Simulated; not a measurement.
# C2H5BO2: single points with varied inputs

How do the results and run time of C2H5BO2 respond when the settings are drawn wide?

Method: the settings change from run to run; program: unnamed code, Gaussian basis.

## 1. The relaxed structure

An earlier PBE0-D4 in a triple-zeta def2 set relaxation fixed the geometry.

10 atoms, charge 0, spin multiplicity 1.

Atoms are counted from 1 here; the program's logs count them from 0.

Bond lengths: B1–C2 1.603 Å, B1–H6 1.198 Å, B1–H7 1.204 Å, C2–O3 1.198 Å, C2–C4 1.540 Å, C4–O5 1.467 Å, C4–H8 1.091 Å, C4–H9 1.090 Å, O5–H10 0.962 Å. Angles: C2–B1–H6 119.4°, C2–B1–H7 116.8°, H6–B1–H7 117.2°, B1–C2–O3 140.0°, B1–C2–C4 93.2°, O3–C2–C4 126.7°, C2–C4–O5 93.6°, C2–C4–H8 114.4°, C2–C4–H9 116.3°, O5–C4–H8 111.4°, O5–C4–H9 109.0°, H8–C4–H9 110.8°, C4–O5–H10 111.8°.

## 2. wB97/def2-SVPD

Options: charge +1, multiplicity 2, restricted open-shell orbitals.

Contents of in.yaml:

```yaml
crystal:
  periodic: [false, false, false]
  atoms:
    - {symbol: B, position_ang: [0.641454, 0.328788, -0.982346]}
    - {symbol: C, position_ang: [0.832551, -0.624372, 0.292638]}
    - {symbol: O, position_ang: [1.614173, -1.414995, 0.738847]}
    - {symbol: C, position_ang: [-0.504481, -0.193819, 0.924682]}
    - {symbol: O, position_ang: [-0.782355, 0.799871, -0.118605]}
    - {symbol: H, position_ang: [1.321442, 1.309101, -1.090867]}
    - {symbol: H, position_ang: [0.263694, -0.193609, -1.998880]}
    - {symbol: H, position_ang: [-1.266411, -0.974835, 0.943952]}
    - {symbol: H, position_ang: [-0.442845, 0.311988, 1.888530]}
    - {symbol: H, position_ang: [-1.593821, 0.600782, -0.595054]}
basis:
  gaussian: {orbitals: def2-SVPD}
total_charge: 1
magnetization: {spin_polarized: false, initial_magnetization: 1}
hamiltonian: {xc: {name: wB97}}
```

Launch:

```console
$ dft run in.yaml --threads 2 --pin off --events-out ev --progress --plain --max-ram 4352MiB
```

Log:

```text
Functional definition: wB97
  name "wB97"
  cite "Chai & Head-Gordon, J. Chem. Phys. 128, 084106 (2008) doi:10.1063/1.2834918"
  cite "Becke, J. Chem. Phys. 107, 8554 (1997) doi:10.1063/1.475007"
  parameter omega = 0.4/bohr
  parameter cx1 = 1.13116
  parameter cx2 = -2.74915
  parameter cx3 = 12.0900
  parameter cx4 = -5.71642
  parameter css1 = -2.55352
  parameter css2 = 11.8926
  parameter css3 = -26.9452
  parameter css4 = 17.0927
  parameter cos1 = 3.99051
  parameter cos2 = -17.0066
  parameter cos3 = 1.07292
  parameter cos4 = 8.88211
  # The coefficients of nought are those of the uniform gas.
  exchange = spin_sum(e_x_unif_sr(omega)*poly(b97_u_x, 1, cx1, cx2, cx3, cx4)) + exact_x_lr(omega)
  correlation = spin_sum(e_c_pw_same_spin*poly(b97_u_same, 1, css1, css2, css3, css4))
      + integral(e_c_pw_opposite_spin*poly(b97_u_opposite, 1, cos1, cos2, cos3, cos4))
1187 factors; their error is unknown
592 factors; integrals over basis functions are off by at most 2.3e-5 eV
mean field evaluation 1: about -6901.9046 eV, gradient 6.2e1 eV
mean field evaluation 2: about -6896.2230 eV, gradient 8.4e1 eV
mean field evaluation 4: about -6909.3242 eV, gradient 5.7e0 eV
mean field evaluation 8: about -6909.4060 eV, gradient 1.8e-1 eV
mean field evaluation 16: about -6909.3411 eV, gradient 1.1e-3 eV
mean field -6909.34110005 eV, -253.9136021074 hartree, gradient 2.6e-5 eV, S^2 0.750000; 0 other end points of the search recorded, 0 dependent functions left out
reference -6909.34108701 eV, -253.9136016280 hartree; 19, 18 occupied and 127, 128 virtual orbitals, 1187 factors
Total energy: -6909.34108701 eV, -253.9136016280 hartree
```

Run time: 14 s. Hardware: 2 threads of Arm Neoverse V1, shared host.

## 3. wB97X/STO-3G

in.yaml: that of step 2 with these lines changed.

```diff
@@ -14,5 +14,4 @@
 basis:
-  gaussian: {orbitals: def2-SVPD}
-total_charge: 1
-magnetization: {spin_polarized: false, initial_magnetization: 1}
-hamiltonian: {xc: {name: wB97}}
+  gaussian: {orbitals: STO-3G}
+hamiltonian: {xc: {name: wB97X}}
+output: {forces: true}
```

Launched as before.

Log (excerpt; [...] marks lines left out):

```text
Functional definition: wB97X
  name "wB97X"
  cite "Chai & Head-Gordon, J. Chem. Phys. 128, 084106 (2008) doi:10.1063/1.2834918"
  cite "Becke, J. Chem. Phys. 107, 8554 (1997) doi:10.1063/1.475007"
[...]
  # The coefficients of nought are those of the uniform gas.
[...]
      + exact_x_lr(omega)
[...]
      + integral(e_c_pw_opposite_spin*poly(b97_u_opposite, 1, cos1, cos2, cos3, cos4))
428 factors; integrals over basis functions are off by at most 8.8e-5 eV
155 factors; integrals over basis functions are off by at most 1.4e-6 eV
[...]
mean field -6832.99926301 eV, -251.1080913424 hartree, gradient 1.1e-5 eV, S^2 0.000000; 0 other end points of the search recorded, 0 dependent functions left out
[...]
reference -6832.99924594 eV, -251.1080907152 hartree; 19, 19 occupied and 11, 11 virtual orbitals, 428 factors
Total energy: -6832.99924594 eV, -251.1080907152 hartree
Atom 0 at     0.641454     0.328788    -0.982346 Å, force    -0.969471     0.857060    -0.559295 eV/Å
Atom 1 at     0.832551    -0.624372     0.292638 Å, force    -1.183720     2.183342    -2.035343 eV/Å
Atom 2 at     1.614173    -1.414995     0.738847 Å, force     2.979104    -2.999769     1.692851 eV/Å
Atom 3 at    -0.504481    -0.193819     0.924682 Å, force    -1.116267    -0.210535     0.634415 eV/Å
Atom 4 at    -0.782355     0.799871    -0.118605 Å, force     3.618112     1.408506     0.115945 eV/Å
Atom 5 at     1.321442     1.309101    -1.090867 Å, force    -0.412525    -0.632604     0.040041 eV/Å
Atom 6 at     0.263694    -0.193609    -1.998880 Å, force     0.251026     0.419258     0.692887 eV/Å
Atom 7 at    -1.266411    -0.974835     0.943952 Å, force    -0.518115    -0.367862     0.120720 eV/Å
Atom 8 at    -0.442845     0.311988     1.888530 Å, force    -0.074684     0.299287     0.629678 eV/Å
Atom 9 at    -1.593821     0.600782    -0.595054 Å, force    -2.573460    -0.956682    -1.331899 eV/Å
Dipole moment:    -0.913634     0.098942     0.185211 e Å
```

Run time: 2.2 s. Hardware: 2 threads of Arm Neoverse V1, shared host.

Largest force 4.554 eV/Å, dipole 4.50 D.

## 4. wB97X/def2-mTZVPP

Set apart from the defaults: multiplicity 3, atoms shaken by 0.08 Å, density fitting with def2-universal-jkfit, high accuracy, the search for lower states set to off.

Contents of in.yaml:

```yaml
crystal:
  periodic: [false, false, false]
  atoms:
    - {symbol: B, position_ang: [0.575567, 0.375579, -0.960620]}
    - {symbol: C, position_ang: [0.847066, -0.742394, 0.255993]}
    - {symbol: O, position_ang: [1.563001, -1.275030, 0.748893]}
    - {symbol: C, position_ang: [-0.460811, -0.213633, 0.956340]}
    - {symbol: O, position_ang: [-0.845256, 0.785059, -0.058915]}
    - {symbol: H, position_ang: [1.209842, 1.339042, -1.073177]}
    - {symbol: H, position_ang: [0.115765, -0.302222, -2.077695]}
    - {symbol: H, position_ang: [-1.286128, -0.969989, 0.978115]}
    - {symbol: H, position_ang: [-0.502583, 0.248848, 1.862128]}
    - {symbol: H, position_ang: [-1.563525, 0.597311, -0.591003]}
basis:
  gaussian: {orbitals: def2-mTZVPP, fitting: {mean_field: def2-universal-jkfit}}
magnetization: {spin_polarized: true, initial_magnetization: 2}
hamiltonian: {xc: {name: wB97X}}
accuracy: high
scf: {lower_state_search: off}
output: {forces: true}
```

The command is unchanged.

Log (excerpt; [...] marks lines left out):

```text
Functional definition: wB97X
  name "wB97X"
  cite "Chai & Head-Gordon, J. Chem. Phys. 128, 084106 (2008) doi:10.1063/1.2834918"
  cite "Becke, J. Chem. Phys. 107, 8554 (1997) doi:10.1063/1.475007"
[...]
  # The coefficients of nought are those of the uniform gas.
[...]
      + exact_x_lr(omega)
[...]
      + integral(e_c_pw_opposite_spin*poly(b97_u_opposite, 1, cos1, cos2, cos3, cos4))
[...]
469 factors; integrals over basis functions are off by at most 8.8e-1 eV
469 factors; integrals over basis functions are off by at most 5.4e-6 eV
[...]
mean field -6918.40530322 eV, -254.2467054300 hartree, gradient 7.2e-8 eV, S^2 2.007385; 0 other end points of the search recorded, 0 dependent functions left out
[...]
reference -6918.40530021 eV, -254.2467053191 hartree; 20, 18 occupied and 110, 112 virtual orbitals, 469 factors
Total energy: -6918.40530021 eV, -254.2467053191 hartree
[...]
Atom 1 at     0.847066    -0.742394     0.255993 Å, force   -23.777706    16.421669   -14.675831 eV/Å
Atom 2 at     1.563001    -1.275030     0.748893 Å, force    24.200948   -16.973275    15.571124 eV/Å
Atom 3 at    -0.460811    -0.213633     0.956340 Å, force    -2.189022    -1.295427    -3.967499 eV/Å
Atom 4 at    -0.845256     0.785059    -0.058915 Å, force     3.455302     0.915198     1.278086 eV/Å
Atom 5 at     1.209842     1.339042    -1.073177 Å, force     0.696825     0.750977    -0.211513 eV/Å
Atom 6 at     0.115765    -0.302222    -2.077695 Å, force     0.712124     1.406285     1.862020 eV/Å
Atom 7 at    -1.286128    -0.969989     0.978115 Å, force     0.460614     0.049984    -0.124393 eV/Å
Atom 8 at    -0.502583     0.248848     1.862128 Å, force     0.898368     1.497414     2.931604 eV/Å
Atom 9 at    -1.563525     0.597311    -0.591003 Å, force    -2.713166    -1.090060    -1.471488 eV/Å
Dipole moment:    -0.771348     0.189082     0.222638 e Å
Checks for a lower state left out: stability, starts, cluster_reference, orbital_swaps, neighbouring_geometries, increment
```

Run time: 30 s. Hardware: 2 threads of Arm Neoverse V1, shared host.

Largest force 33.410 eV/Å, dipole 3.96 D, ⟨S²⟩ 2.007.

## 5. B3LYP5/def2-SVPD

This run has multiplicity 3, finite nuclei.

Contents of in.yaml:

```yaml
crystal:
  periodic: [false, false, false]
  atoms:
    - {symbol: B, position_ang: [0.641454, 0.328788, -0.982346]}
    - {symbol: C, position_ang: [0.832551, -0.624372, 0.292638]}
    - {symbol: O, position_ang: [1.614173, -1.414995, 0.738847]}
    - {symbol: C, position_ang: [-0.504481, -0.193819, 0.924682]}
    - {symbol: O, position_ang: [-0.782355, 0.799871, -0.118605]}
    - {symbol: H, position_ang: [1.321442, 1.309101, -1.090867]}
    - {symbol: H, position_ang: [0.263694, -0.193609, -1.998880]}
    - {symbol: H, position_ang: [-1.266411, -0.974835, 0.943952]}
    - {symbol: H, position_ang: [-0.442845, 0.311988, 1.888530]}
    - {symbol: H, position_ang: [-1.593821, 0.600782, -0.595054]}
basis:
  gaussian: {orbitals: def2-SVPD, nuclear_model: gaussian}
magnetization: {spin_polarized: true, initial_magnetization: 2}
hamiltonian: {xc: {name: B3LYP5}}
output: {forces: true}
```

Same command.

Log (excerpt; [...] marks lines left out):

```text
Functional definition: B3LYP5
  name "B3LYP5"
  cite "Stephens, Devlin, Chabalowski & Frisch, J. Phys. Chem. 98, 11623 (1994) doi:10.1021/j100096a001"
  cite "Becke, Phys. Rev. A 38, 3098 (1988) doi:10.1103/PhysRevA.38.3098"
  cite "Lee, Yang & Parr, Phys. Rev. B 37, 785 (1988) doi:10.1103/PhysRevB.37.785"
  cite "Vosko, Wilk & Nusair, Can. J. Phys. 58, 1200 (1980) doi:10.1139/p80-159"
[...]
1187 factors; their error is unknown
[...]
mean field -6913.02246429 eV, -254.0488897478 hartree, gradient 2.7e-5 eV, S^2 2.007185; 0 other end points of the search recorded, 0 dependent functions left out
[...]
reference -6913.02273622 eV, -254.0488997409 hartree; 20, 18 occupied and 126, 128 virtual orbitals, 1187 factors
Total energy: -6913.02273622 eV, -254.0488997409 hartree
Atom 0 at     0.641454     0.328788    -0.982346 Å, force    -0.453433     0.445446    -0.113284 eV/Å
Atom 1 at     0.832551    -0.624372     0.292638 Å, force    -3.322113     2.682423    -0.556736 eV/Å
Atom 2 at     1.614173    -1.414995     0.738847 Å, force     3.502473    -3.296244     1.782127 eV/Å
Atom 3 at    -0.504481    -0.193819     0.924682 Å, force     1.023629     0.236336    -1.115121 eV/Å
Atom 4 at    -0.782355     0.799871    -0.118605 Å, force    -0.028726     0.178625     0.091586 eV/Å
Atom 5 at     1.321442     1.309101    -1.090867 Å, force     0.315121     0.165149     0.014239 eV/Å
Atom 6 at     0.263694    -0.193609    -1.998880 Å, force    -0.215201    -0.162803    -0.272598 eV/Å
Atom 7 at    -1.266411    -0.974835     0.943952 Å, force    -0.549777    -0.320221    -0.053111 eV/Å
Atom 8 at    -0.442845     0.311988     1.888530 Å, force     0.103065     0.120116     0.439551 eV/Å
Atom 9 at    -1.593821     0.600782    -0.595054 Å, force    -0.375038    -0.048827    -0.216653 eV/Å
Dipole moment:    -0.875731     0.158092     0.151743 e Å
```

Run time: 7.5 s. Hardware: 2 threads of Arm Neoverse V1, shared host.

Largest force 5.129 eV/Å, dipole 4.34 D, ⟨S²⟩ 2.007.

(Part 1 of 2 ends here.)
